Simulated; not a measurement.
**C₂H₃Cl₃Si: a spread of methods and bases**

How do the results and run time of C₂H₃Cl₃Si respond when the settings are drawn wide?

The runs use an electronic-structure code, Gaussian basis; the settings change from run to run.

## 1. The molecule

An earlier PBE0-D4 in a triple-zeta def2 set relaxation fixed the geometry.

9 atoms, charge 0, spin multiplicity 1.

Atoms are counted from 1 here; the program's logs count them from 0.

Bond lengths: C1–C2 1.329 Å, C1–H7 1.086 Å, C1–H8 1.085 Å, C2–Si3 1.836 Å, C2–H9 1.088 Å, Si3–Cl4 2.036 Å, Si3–Cl5 2.037 Å, Si3–Cl6 2.037 Å. Angles: C2–C1–H7 121.6°, C2–C1–H8 121.8°, H7–C1–H8 116.5°, C1–C2–Si3 123.8°, C1–C2–H9 119.4°, Si3–C2–H9 116.7°, C2–Si3–Cl4 110.9°, C2–Si3–Cl5 110.3°, C2–Si3–Cl6 110.3°, Cl4–Si3–Cl5 108.8°, Cl4–Si3–Cl6 108.8°, Cl5–Si3–Cl6 107.7°.

## 2. wB97/def2-mTZVP

Set apart from the defaults: a grid of angular degree 23.

Contents of in.yaml:

```yaml
crystal:
  periodic: [false, false, false]
  atoms:
    - {symbol: C, position_ang: [-0.472610, -0.383942, 1.480974]}
    - {symbol: C, position_ang: [0.370425, 0.212241, 0.644617]}
    - {symbol: Si, position_ang: [0.200871, 0.167144, -1.183365]}
    - {symbol: Cl, position_ang: [-1.437071, -0.908973, -1.735762]}
    - {symbol: Cl, position_ang: [1.853143, -0.675510, -2.026103]}
    - {symbol: Cl, position_ang: [0.023644, 2.056734, -1.923844]}
    - {symbol: H, position_ang: [-0.337853, -0.334022, 2.557140]}
    - {symbol: H, position_ang: [-1.330523, -0.945376, 1.125182]}
    - {symbol: H, position_ang: [1.218474, 0.765406, 1.043964]}
basis:
  gaussian: {orbitals: def2-mTZVP, final_grid: {core_spheres: 8, valence_spheres: 7, degree: 23}}
hamiltonian: {xc: {name: wB97}}
output: {forces: true}
```

Run with:

```sh
> dft run in.yaml --threads 4 --pin off --events-out ev --progress --plain --max-ram 10444MiB
```

The program printed, shortened:

```text
Functional definition: wB97
  name "wB97"
  cite "Chai & Head-Gordon, J. Chem. Phys. 128, 084106 (2008) doi:10.1063/1.2834918"
  cite "Becke, J. Chem. Phys. 107, 8554 (1997) doi:10.1063/1.475007"
[...]
  # The coefficients of nought are those of the uniform gas.
[...]
      + integral(e_c_pw_opposite_spin*poly(b97_u_opposite, 1, cos1, cos2, cos3, cos4))
1401 factors; their error is unknown
437 factors; integrals over basis functions are off by at most 1.4e-5 eV
[...]
mean field -47572.84952479 eV, -1748.2699740004 hartree, gradient 5.5e-5 eV, S^2 0.000000; 0 other end points of the search recorded, 0 dependent functions left out
[...]
reference -47572.84951204 eV, -1748.2699735319 hartree; 40, 40 occupied and 95, 95 virtual orbitals, 1401 factors
Total energy: -47572.84951204 eV, -1748.2699735319 hartree
Atom 0 at    -0.472610    -0.383942     1.480974 Å, force     0.049204     0.033827    -0.021751 eV/Å
Atom 1 at     0.370425     0.212241     0.644617 Å, force    -0.014811    -0.011731     0.046941 eV/Å
Atom 2 at     0.200871     0.167144    -1.183365 Å, force     0.046713     0.031395    -0.006064 eV/Å
Atom 3 at    -1.437071    -0.908973    -1.735762 Å, force    -0.058393    -0.038280    -0.021048 eV/Å
Atom 4 at     1.853143    -0.675510    -2.026103 Å, force     0.043219    -0.031895    -0.035826 eV/Å
Atom 5 at     0.023644     2.056734    -1.923844 Å, force    -0.014265     0.053858    -0.032547 eV/Å
Atom 6 at    -0.337853    -0.334022     2.557140 Å, force    -0.002697    -0.003035     0.032214 eV/Å
Atom 7 at    -1.330523    -0.945376     1.125182 Å, force    -0.070449    -0.047735     0.015503 eV/Å
Atom 8 at     1.218474     0.765406     1.043964 Å, force     0.021479     0.013597     0.022579 eV/Å
Dipole moment:    -0.031561    -0.040632     0.520391 e Å
```

It took 1.5 s on 4 threads of Arm Neoverse V2, shared host.

Largest force 0.086 eV/Å, dipole 2.51 D.

## 3. BHLYP/def2-mTZVPP

Options: unrestricted orbitals, relativity set to none, high accuracy, the search for lower states set to light.

Changes to in.yaml since step 2:

```diff
@@ -13,4 +13,7 @@
 basis:
-  gaussian: {orbitals: def2-mTZVP, final_grid: {core_spheres: 8, valence_spheres: 7, degree: 23}}
-hamiltonian: {xc: {name: wB97}}
+  gaussian: {orbitals: def2-mTZVPP}
+magnetization: {spin_polarized: true, initial_magnetization: 0}
+hamiltonian: {xc: {name: BHLYP}, pseudopotentials: {relativity: none}}
+accuracy: high
+scf: {lower_state_search: light}
 output: {forces: true}
```

Same command.

The program printed, shortened:

```text
Functional definition: BHLYP
  name "BHLYP"
  cite "Becke, J. Chem. Phys. 98, 1372 (1993) doi:10.1063/1.464304"
  cite "Becke, Phys. Rev. A 38, 3098 (1988) doi:10.1103/PhysRevA.38.3098"
  cite "Lee, Yang & Parr, Phys. Rev. B 37, 785 (1988) doi:10.1103/PhysRevB.37.785"
[...]
3133 factors; integrals over basis functions are off by at most 1.6e-8 eV
[...]
mean field -47572.75262085 eV, -1748.2664128463 hartree, gradient 2.3e-8 eV, S^2 0.000000; 0 other end points of the search recorded, 0 dependent functions left out
[...]
reference -47572.75265068 eV, -1748.2664139424 hartree; 40, 40 occupied and 121, 121 virtual orbitals, 3133 factors
Total energy: -47572.75265068 eV, -1748.2664139424 hartree
Atom 0 at    -0.472610    -0.383942     1.480974 Å, force     0.105515     0.074233    -0.092903 eV/Å
Atom 1 at     0.370425     0.212241     0.644617 Å, force    -0.091503    -0.073969     0.335333 eV/Å
Atom 2 at     0.200871     0.167144    -1.183365 Å, force     0.025728     0.008215     0.238773 eV/Å
Atom 3 at    -1.437071    -0.908973    -1.735762 Å, force    -0.131782    -0.085914    -0.061562 eV/Å
Atom 4 at     1.853143    -0.675510    -2.026103 Å, force     0.134942    -0.066104    -0.079352 eV/Å
Atom 5 at     0.023644     2.056734    -1.923844 Å, force    -0.012382     0.153798    -0.071049 eV/Å
Atom 6 at    -0.337853    -0.334022     2.557140 Å, force    -0.038702    -0.014547    -0.304252 eV/Å
Atom 7 at    -1.330523    -0.945376     1.125182 Å, force     0.242719     0.157874     0.127892 eV/Å
Atom 8 at     1.218474     0.765406     1.043964 Å, force    -0.234536    -0.153587    -0.092881 eV/Å
Dipole moment:    -0.025318    -0.034313     0.463247 e Å
```

Wall time 15 s (4 threads of Arm Neoverse V2, shared host); peak memory 1.2 GiB.

Largest force 0.355 eV/Å, dipole 2.23 D, ⟨S²⟩ 0.000.

## 4. PBE0-DH/cc-pVDZ

Options: charge -1, multiplicity 2, finite nuclei.

Changes to in.yaml since step 3:

```diff
@@ -13,7 +13,6 @@
 basis:
-  gaussian: {orbitals: def2-mTZVPP}
-magnetization: {spin_polarized: true, initial_magnetization: 0}
-hamiltonian: {xc: {name: BHLYP}, pseudopotentials: {relativity: none}}
-accuracy: high
-scf: {lower_state_search: light}
+  gaussian: {orbitals: cc-pVDZ, nuclear_model: gaussian}
+total_charge: -1
+magnetization: {spin_polarized: true, initial_magnetization: 1}
+hamiltonian: {xc: {name: PBE0-DH}}
 output: {forces: true}
```

Same command.

The program printed, shortened:

```text
Functional definition: PBE0-DH
  name "PBE0-DH"
  cite "Brémond & Adamo, J. Chem. Phys. 135, 024106 (2011) doi:10.1063/1.3604569"
  cite "Perdew, Burke & Ernzerhof, Phys. Rev. Lett. 77, 3865 (1996) doi:10.1103/PhysRevLett.77.3865"
[...]
1160 factors; integrals over basis functions are off by at most 1.2e-3 eV
[...]
mean field -47547.58431249 eV, -1747.3414945739 hartree, gradient 8.4e-6 eV, S^2 0.756791; 2 other end points of the search recorded, 0 dependent functions left out
22 core orbitals not correlated: weight in the atoms' cores, before any rotation towards them, 1.000 or more for the frozen orbitals, at most 0.000 for the correlated occupied ones
reference -47547.58432859 eV, -1747.3414951655 hartree; 19, 18 occupied and 74, 75 virtual orbitals, 1160 factors
second order -25.83828452 eV of doubles, -0.00000000 eV of singles
[...]
Total energy: -47550.81411416 eV, -1747.4601875958 hartree
Atom 0 at    -0.472610    -0.383942     1.480974 Å, force    -2.939844    -2.091310     3.240487 eV/Å
Atom 1 at     0.370425     0.212241     0.644617 Å, force     2.239386     1.676235    -4.681705 eV/Å
Atom 2 at     0.200871     0.167144    -1.183365 Å, force     0.168882    -0.067727     4.844728 eV/Å
Atom 3 at    -1.437071    -0.908973    -1.735762 Å, force    -0.880868    -0.565025    -0.667843 eV/Å
Atom 4 at     1.853143    -0.675510    -2.026103 Å, force     1.346233    -0.448797    -1.505490 eV/Å
Atom 5 at     0.023644     2.056734    -1.923844 Å, force     0.047229     1.491394    -1.432500 eV/Å
Atom 6 at    -0.337853    -0.334022     2.557140 Å, force    -0.036015    -0.034193     0.268922 eV/Å
Atom 7 at    -1.330523    -0.945376     1.125182 Å, force    -0.206565    -0.140193     0.048064 eV/Å
Atom 8 at     1.218474     0.765406     1.043964 Å, force     0.261562     0.179616    -0.114663 eV/Å
Dipole moment:     0.089448     0.090834    -0.824816 e Å
```

Wall time 13 s (4 threads of Arm Neoverse V2, shared host).

Largest force 5.454 eV/Å, ⟨S²⟩ 0.757.

## 5. r2SCAN/def2-TZVP

Options: charge -1, multiplicity 2.

Changes to in.yaml since step 4:

```diff
@@ -13,6 +13,6 @@
 basis:
-  gaussian: {orbitals: cc-pVDZ, nuclear_model: gaussian}
+  gaussian: {orbitals: def2-TZVP}
 total_charge: -1
 magnetization: {spin_polarized: true, initial_magnetization: 1}
-hamiltonian: {xc: {name: PBE0-DH}}
+hamiltonian: {xc: {name: r2SCAN}}
 output: {forces: true}
```

Same command.

The program printed, shortened:

```text
Functional definition: r2SCAN
  name "r2SCAN"
  cite "Furness, Kaplan, Ning, Perdew & Sun, J. Phys. Chem. Lett. 11, 8208 (2020) doi:10.1021/acs.jpclett.0c02405"
  cite "Furness, Kaplan, Ning, Perdew & Sun, J. Phys. Chem. Lett. 11, 9248 (2020) doi:10.1021/acs.jpclett.0c03077"
  parent r2scan
[...]
1512 factors; their error is unknown
[...]
mean field -47569.74218367 eV, -1748.1557813204 hartree, gradient 8.0e-5 eV, S^2 0.756168; 2 other end points of the search recorded, 0 dependent functions left out
[...]
reference -47569.74219657 eV, -1748.1557817945 hartree; 41, 40 occupied and 187, 188 virtual orbitals, 1512 factors
Total energy: -47569.74219657 eV, -1748.1557817945 hartree
Atom 0 at    -0.472610    -0.383942     1.480974 Å, force    -2.609976    -1.858885     2.934746 eV/Å
Atom 1 at     0.370425     0.212241     0.644617 Å, force     1.935967     1.456190    -4.236304 eV/Å
Atom 2 at     0.200871     0.167144    -1.183365 Å, force     0.146318    -0.055013     4.103737 eV/Å
Atom 3 at    -1.437071    -0.908973    -1.735762 Å, force    -0.556938    -0.355456    -0.472684 eV/Å
Atom 4 at     1.853143    -0.675510    -2.026103 Å, force     1.014792    -0.287077    -1.238305 eV/Å
Atom 5 at     0.023644     2.056734    -1.923844 Å, force     0.079477     1.110114    -1.185705 eV/Å
Atom 6 at    -0.337853    -0.334022     2.557140 Å, force    -0.082491    -0.058874     0.097239 eV/Å
Atom 7 at    -1.330523    -0.945376     1.125182 Å, force    -0.056538    -0.043200     0.141488 eV/Å
Atom 8 at     1.218474     0.765406     1.043964 Å, force     0.129389     0.092201    -0.144213 eV/Å
Dipole moment:     0.094950     0.094319    -0.819574 e Å
```

It took 16 s on 4 threads of Arm Neoverse V2, shared host.

Largest force 4.880 eV/Å, ⟨S²⟩ 0.756.

## 6. wB97X/def2-TZVP

Changes to in.yaml since step 5:

```diff
@@ -14,5 +14,3 @@
   gaussian: {orbitals: def2-TZVP}
-total_charge: -1
-magnetization: {spin_polarized: true, initial_magnetization: 1}
-hamiltonian: {xc: {name: r2SCAN}}
+hamiltonian: {xc: {name: wB97X}}
 output: {forces: true}
```

Launched as before.

The program printed, shortened:

```text
Functional definition: wB97X
  name "wB97X"
  cite "Chai & Head-Gordon, J. Chem. Phys. 128, 084106 (2008) doi:10.1063/1.2834918"
  cite "Becke, J. Chem. Phys. 107, 8554 (1997) doi:10.1063/1.475007"
[...]
  # The coefficients of nought are those of the uniform gas.
[...]
      + exact_x_lr(omega)
[...]
      + integral(e_c_pw_opposite_spin*poly(b97_u_opposite, 1, cos1, cos2, cos3, cos4))
1533 factors; their error is unknown
314 factors; integrals over basis functions are off by at most 2.4e-5 eV
[...]
mean field -47573.84521394 eV, -1748.3065649019 hartree, gradient 3.9e-5 eV, S^2 0.000000; 0 other end points of the search recorded, 0 dependent functions left out
[...]
reference -47573.84518071 eV, -1748.3065636805 hartree; 40, 40 occupied and 188, 188 virtual orbitals, 1533 factors
Total energy: -47573.84518071 eV, -1748.3065636805 hartree
Atom 0 at    -0.472610    -0.383942     1.480974 Å, force     0.076294     0.052526    -0.036108 eV/Å
Atom 1 at     0.370425     0.212241     0.644617 Å, force    -0.052351    -0.037448     0.061352 eV/Å
Atom 2 at     0.200871     0.167144    -1.183365 Å, force     0.002326     0.003520    -0.054621 eV/Å
Atom 3 at    -1.437071    -0.908973    -1.735762 Å, force     0.042425     0.028062     0.009850 eV/Å
Atom 4 at     1.853143    -0.675510    -2.026103 Å, force    -0.048184     0.023217     0.016890 eV/Å
Atom 5 at     0.023644     2.056734    -1.923844 Å, force     0.003597    -0.054226     0.014053 eV/Å
Atom 6 at    -0.337853    -0.334022     2.557140 Å, force    -0.001861    -0.000255    -0.027236 eV/Å
Atom 7 at    -1.330523    -0.945376     1.125182 Å, force     0.005005     0.003277     0.003450 eV/Å
Atom 8 at     1.218474     0.765406     1.043964 Å, force    -0.027249    -0.018672     0.012370 eV/Å
Dipole moment:    -0.021045    -0.030995     0.451101 e Å
```

It took 10 s on 4 threads of Arm Neoverse V2, shared host; peak memory 0.96 GiB.

Largest force 0.099 eV/Å, dipole 2.17 D.

(Part 1 of 2 ends here.)
